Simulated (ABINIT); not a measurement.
# IrRu (R-3m) in ABINIT: optical spectrum with LDA

Aim: the optical spectrum of IrRu with LDA.

All numbers are computed with ABINIT 10.8.3 (patched build); they aren't measurements. Logs are shortened: lines on timing, memory, paths and dates and some standing lists are left out, and cuts for length are marked. The log counts tension as positive stress, the text compression.

### 1 The structure

The structure is trigonal, space group R-3m (No. 166). Conventional cell: a = 2.696 Å, b = 2.696 Å, c = 13.277 Å, α = 90.00°, β = 90.00°, γ = 120.00°. Around Ir (site symmetry -3m) lie 6 Ir at 2.70 Å and 6 Ru at 2.71 Å. Ru (site symmetry -3m) has 6 Ru at 2.70 Å and 6 Ir at 2.71 Å as nearest neighbours.

The cell comes from a database or a generator and needn't be the stable form of this composition.

### 2 Optical spectrum, LDA

Input file run.abi:

```
# Datasets
ndtset 3

# Pseudopotentials
pp_dirpath "./"
pseudos "Ir.upf, Ru.upf"

# Structure
acell 3*1.0 Angstrom
rprim
     1.3481429083     0.7783506710     4.4257826307
    -1.3481429083     0.7783506710     4.4257826307
     0.0000000000    -1.5567013420     4.4257826307
ntypat 2
znucl 77 44
natom 2
typat 1 2
xred
            0.0            0.0            0.0
            1/2            1/2            1/2

# Plane-wave basis
ecut 35.0

# k points
ngkpt 18 18 18
nshiftk 1
shiftk 0.0 0.0 0.0
istwfk *1

# Exchange and correlation
ixc 7

# Bands and occupations
occopt 3
tsmear 0.136 eV

# SCF cycle
nstep 80

# Output
iomode 3
prteig 0
prtebands 0

# Dataset 1: ground state
nband1 21
tolvrs1 1.0e-12
prtden1 1
prtwf1 0
kptopt1 1

# Dataset 2: empty bands at fixed density
iscf2 -3
getden2 1
nband2 26
nbdbuf2 4
tolwfr2 1.0e-12
nstep2 120
prtden2 0
kptopt2 1

# Dataset 3: wave functions and velocity matrix elements in the full zone
optdriver3 8
wfk_task3 "wfk_optics_fullbz"
getwfk3 2
nband3 22
kptopt3 1
prtevk3 1
inclvkb3 2
```

Input file optic.abi:

```
&FILES
 ddkfile_1 = 'runo_DS3_1_EVK.nc',
 ddkfile_2 = 'runo_DS3_2_EVK.nc',
 ddkfile_3 = 'runo_DS3_3_EVK.nc',
 wfkfile = 'runo_DS3_WFK.nc'
/
&PARAMETERS
 broadening = 0.005512,
 domega = 0.002,
 maxomega = 0.8,
 scissor = 0.000000,
 tolerance = 0.002
/
&COMPUTATIONS
 num_lin_comp = 2,
 lin_comp = 11,33,
 num_nonlin_comp = 0
/
```

Potentials or basis: PseudoDojo NC SR LDA v0.4.1 standard.

Command:

```sh
$ mpirun --bind-to none -np 4 abinit run.abi > log 2>&1
$ optic optic.abi > optic.log 2>&1
```

run.abo:

```text
.Version 10.8.3 of ABINIT
 DATASET    1 : space group R-3 m (#166); Bravais hR (rhombohedral)
================================================================================
 Values of the parameters that define the memory need for DATASET  1.
     intxc =       0    ionmov =       0      iscf =       7    lmnmax =       8
     lnmax =       8     mgfft =      48  mpssoang =       4    mqgrid =    3001
     natom =       2  nloc_mem =       1    nspden =       1   nspinor =       1
    nsppol =       1      nsym =      12    n1xccc =    2501    ntypat =       2
    occopt =       3   xclevel =       1
       mpw =        1880          nfft =      110592          nkpt =         580
================================================================================
================================================================================
[... 13 lines left out ...]
 DATASET    3 : space group R-3 m (#166); Bravais hR (rhombohedral)
================================================================================
 Values of the parameters that define the memory need for DATASET  3.
     intxc =       0    ionmov =       0      iscf =       7    lmnmax =       8
     lnmax =       8     mgfft =      48  mpssoang =       4    mqgrid =    3001
     natom =       2  nloc_mem =       1    nspden =       1   nspinor =       1
    nsppol =       1      nsym =      12    n1xccc =    2501    ntypat =       2
    occopt =       3   xclevel =       1
       mpw =        1880          nfft =      110592          nkpt =         580
================================================================================
================================================================================

--------------------------------------------------------------------------------
------------- Echo of variables that govern the present computation ------------
--------------------------------------------------------------------------------
 -outvars: echo values of preprocessed input variables --------
            acell      1.8897261259E+00  1.8897261259E+00  1.8897261259E+00 Bohr
              amu      1.92220000E+02  1.01070000E+02
             ecut      3.50000000E+01 Hartree
           getden1          0
           getden2          1
           getden3          0
           getwfk1          0
           getwfk2          0
           getwfk3          2
             iscf1          7
             iscf2         -3
             iscf3          7
                       outvar_i_n : Printing only first  50 k-points.
              ixc           7
           jdtset        1    2    3
                       outvar_i_n : Printing only first  50 k-points.
         kptrlatt       18    0    0      0   18    0      0    0   18
          kptrlen      9.17143515E+01
            natom           2
            nband1         21
            nband2         26
            nband3         22
           nbdbuf1          0
           nbdbuf2          4
           nbdbuf3          0
           ndtset           3
            ngfft          48      48      48
             nkpt         580
            nstep1         80
            nstep2        120
            nstep3         80
             nsym          12
           ntypat           2
                       prtocc : prtvol=0, do not print more k-points.
                       prtocc : prtvol=0, do not print more k-points.
                       prtocc : prtvol=0, do not print more k-points.
           occopt           3
        optdriver1          0
        optdriver2          0
        optdriver3          8
           prtden1          1
           prtden2          0
           prtden3          1
        prtebands           0
           prteig           0
           prtevk1          0
           prtevk2          0
           prtevk3          1
            prtwf1          0
            prtwf2          1
            prtwf3          1
            rprim      1.3481429083E+00  7.7835067100E-01  4.4257826307E+00
                      -1.3481429083E+00  7.7835067100E-01  4.4257826307E+00
                       0.0000000000E+00 -1.5567013420E+00  4.4257826307E+00
          spgroup         166
           tolvrs1     1.00000000E-12
           tolvrs2     0.00000000E+00
           tolvrs3     0.00000000E+00
           tolwfr1     0.00000000E+00
           tolwfr2     1.00000000E-12
           tolwfr3     0.00000000E+00
           tsmear      4.99790782E-03 Hartree
            typat      1  2
         wfk_task1          0
         wfk_task2          0
         wfk_task3          7
[... 217 lines left out ...]
tolerances: {tolwfr: 1.00E-12, }
...

     iter   Etot(hartree)      deltaE(h)  residm     vres2
 Non-SCF case, kpt    1 (  0.00000  0.00000  0.00000), residuals and eigenvalues=
  2.45E-13  2.00E-13  5.16E-13  4.01E-13  2.29E-13  5.69E-13  5.26E-13  4.83E-13
  8.61E-13  4.46E-13  2.62E-13  8.59E-14  3.35E-13  1.34E-13  3.14E-13  8.28E-13
  3.16E-13  3.65E-13  1.17E-13  2.86E-13  4.85E-13  3.93E-13  3.39E-13  2.86E-06
  1.55E-05  3.56E-05
 -2.7778E+00 -2.0419E+00 -1.1878E+00 -1.1758E+00 -1.1758E+00 -9.4188E-01
 -9.2486E-01 -9.2486E-01  2.7332E-01  3.8457E-01  5.0225E-01  5.0225E-01
  5.1939E-01  5.3001E-01  5.3001E-01  6.1492E-01  6.1492E-01  6.3958E-01
  6.8639E-01  6.8639E-01  9.5219E-01  1.1494E+00  1.1734E+00  1.3684E+00
  1.3731E+00  1.3736E+00
 prteigrs : prtvol=0 or 1, do not print more k-points.

--- !ResultsGS
iteration_state: {dtset: 2, }
comment   : Summary of ground state results
lattice_vectors:
- [  2.5476209,   1.4708696,   8.3635171, ]
- [ -2.5476209,   1.4708696,   8.3635171, ]
- [  0.0000000,  -2.9417392,   8.3635171, ]
lattice_lengths: [   8.86579,    8.86579,    8.86579, ]
lattice_angles: [ 33.399,  33.399,  33.399, ] # degrees, (23, 13, 12)
lattice_volume:   1.8803953E+02
convergence: {deltae:  0.000E+00, res2:  0.000E+00, residm:  1.000E-12, diffor:  0.000E+00, }
etotal    :  -2.16095175E+02
entropy   :   0.00000000E+00
fermie    :   6.37078930E-01
cartesian_stress_tensor: null
pressure_GPa: null
xred      :
- [  0.0000E+00,   0.0000E+00,   0.0000E+00, Ir]
- [  5.0000E-01,   5.0000E-01,   5.0000E-01, Ru]
cartesian_forces: null
force_length_stats: {min: null, max: null, mean: null, }
...

 Integrated electronic density in atomic spheres:
 ------------------------------------------------
 Atom  Sphere_radius  Integrated_density
    1        2.00000         13.33800338
    2        2.00000         12.84784542
================================================================================

 ----iterations are completed or convergence reached----

 Mean square residual over all n,k,spin=   43.064E-14; max=  10.000E-13
 reduced coordinates (array xred) for    2 atoms
       0.000000000000      0.000000000000      0.000000000000
       0.500000000000      0.500000000000      0.500000000000

 cartesian coordinates (angstrom) at end:
    1      0.00000000000000     0.00000000000000     0.00000000000000
    2      0.00000000000000    -0.00000000000000     6.63867394605000
 length scales=  1.889726125908  1.889726125908  1.889726125908 bohr
              =  1.000000000000  1.000000000000  1.000000000000 angstroms
 Eigenvalues (hartree) for nkpt= 580  k points:
 kpt#   1, nband= 26, wtk=  0.00017, kpt=  0.0000  0.0000  0.0000 (reduced coord)
  -2.77783   -2.04189   -1.18781   -1.17579   -1.17579   -0.94188   -0.92486   -0.92486
   0.27332    0.38457    0.50225    0.50225    0.51939    0.53001    0.53001    0.61492
   0.61492    0.63958    0.68639    0.68639    0.95219    1.14944    1.17345    1.36842
   1.37310    1.37359
      occupation numbers for kpt#   1
   2.00000    2.00000    2.00000    2.00000    2.00000    2.00000    2.00000    2.00000
   2.00000    2.00000    2.00000    2.00000    2.00000    2.00000    2.00000    1.97653
   1.97653    0.75524    0.00010    0.00010    0.00000    0.00000    0.00000    0.00000
   0.00000    0.00000
 prteigrs : prtvol=0 or 1, do not print more k-points.

--- !EnergyTerms
iteration_state     : {dtset: 2, }
comment             : Components of total free energy in Hartree
kinetic             :  6.46503453877627E+01
hartree             :  2.89507544119674E+01
xc                  : -3.83078493917491E+01
Ewald energy        : -1.72988242501252E+02
psp_core            :  8.40051169151631E+00
local_psp           : -1.20255905010372E+02
non_local_psp       :  1.34593957349282E+01
internal            : -2.16090989677198E+02
'-kT*entropy'       : -4.18522085323916E-03
total_energy        : -2.16095174898052E+02
...

--- !EnergyTermsDC
iteration_state     : {dtset: 2, }
comment             : '"Double-counting" decomposition of free energy'
band_energy         : -1.38316869538774E+01
Ewald energy        : -1.72988242501252E+02
psp_core            :  8.40051169151631E+00
xc_dc               : -3.76715719412110E+01
internal            : -2.16090989704824E+02
'-kT*entropy'       : -4.18522085323916E-03
total_energy_dc     : -2.16095174925677E+02
...

================================================================================
== DATASET  3 ==================================================================

--- !DatasetInfo
iteration_state: {dtset: 3, }
dimensions: {natom: 2, nkpt: 580, mband: 22, nsppol: 1, nspinor: 1, nspden: 1, mpw: 1880, }
cutoff_energies: {ecut:  35.0, pawecutdg:  -1.0, }
electrons: {nelect:   3.30000000E+01, charge:   0.00000000E+00, occopt:   3.00000000E+00, tsmear:   4.99790782E-03, }
meta: {optdriver: 8, wfk_task: 7, }
...

 mkfilename : getwfk/=0, take file _WFK from output of DATASET   2.

 Exchange-correlation functional for the present dataset will be:
  LDA: Perdew-Wang 92 LSD fit to Ceperley-Alder data - ixc=7
  J.P.Perdew and Y.Wang, PRB 45, 13244 (1992)

--------------------------------------------------------------------------------

 Computation of velocity matrix elements (DDK)

 Parameters extracted from the Abinit header:
    ecut:     35.0
    nkpt:    5832
    mband:   26
    nsppol:  1
    nspinor: 1
    useylm:  0
    inclvkb: 2
    bmin: 1, bmax: 26
    Computing diagonal and off-diagonal matrix elements
    Between band index bmin: 1, bmax: 26

== END DATASET(S) ==============================================================
================================================================================

 -outvars: echo values of variables after computation  --------
            acell      1.8897261259E+00  1.8897261259E+00  1.8897261259E+00 Bohr
           etotal1    -2.1609517493E+02
           etotal2    -2.1609517493E+02
           etotal3     0.0000000000E+00
            fcart1    -0.0000000000E+00 -0.0000000000E+00 -0.0000000000E+00
                      -0.0000000000E+00 -0.0000000000E+00 -0.0000000000E+00
            fcart3     0.0000000000E+00  0.0000000000E+00  0.0000000000E+00
                       0.0000000000E+00  0.0000000000E+00  0.0000000000E+00
            rprim      1.3481429083E+00  7.7835067100E-01  4.4257826307E+00
                      -1.3481429083E+00  7.7835067100E-01  4.4257826307E+00
                       0.0000000000E+00 -1.5567013420E+00  4.4257826307E+00
           strten1     4.3770000217E-04  4.3770000369E-04  4.8936475288E-04
                       0.0000000000E+00  0.0000000000E+00  0.0000000000E+00
           strten3     0.0000000000E+00  0.0000000000E+00  0.0000000000E+00
                       0.0000000000E+00  0.0000000000E+00  0.0000000000E+00
           xangst      0.0000000000E+00  0.0000000000E+00  0.0000000000E+00
                       4.2663979787E-17 -3.1086661033E-17  6.6386739460E+00
             xred      0.0000000000E+00  0.0000000000E+00  0.0000000000E+00
                       5.0000000000E-01  5.0000000000E-01  5.0000000000E-01
 Calculation completed.
```

Run time: 15 min. Hardware: 4 MPI ranks of Intel Xeon Platinum 8488C (Sapphire Rapids), shared host; peak memory 7.5 GiB.

Results:

```
Free energy            : -5880.2493 eV
Band gap on the k mesh : none (metal or under the smearing width)
```

| energy (eV) | real part | imaginary part |
| --- | --- | --- |
| 0.33 | 69.99 | 73.38 |
| 1.31 | 21.34 | 50.63 |
| 2.29 | -4.10 | 30.77 |
| 3.37 | -6.21 | 18.27 |
| 4.35 | -7.47 | 10.03 |
| 5.44 | -3.88 | 4.80 |
| 6.42 | -1.87 | 3.69 |
| 7.51 | -0.45 | 3.01 |
| 8.49 | 0.38 | 2.90 |
| 9.58 | 0.91 | 3.48 |
| 10.56 | 0.35 | 3.82 |
| 11.65 | -0.13 | 3.03 |
| 12.63 | 0.20 | 2.41 |
| 13.71 | 0.57 | 2.03 |
| 14.69 | 0.82 | 2.19 |
| 15.78 | 1.00 | 2.16 |
| 16.76 | 1.44 | 2.51 |
| 17.85 | 1.63 | 4.26 |
| 18.83 | -0.58 | 4.13 |
| 19.92 | -2.18 | 3.59 |

Caveat: the cutoff is too short for stress, so the log's stress isn't used; the intraband (Drude) term is left out; spectra need much finer meshes, so this one isn't converged; independent-particle spectra lack excitons. Spin-orbit coupling is left out, which matters for the levels of Ir.
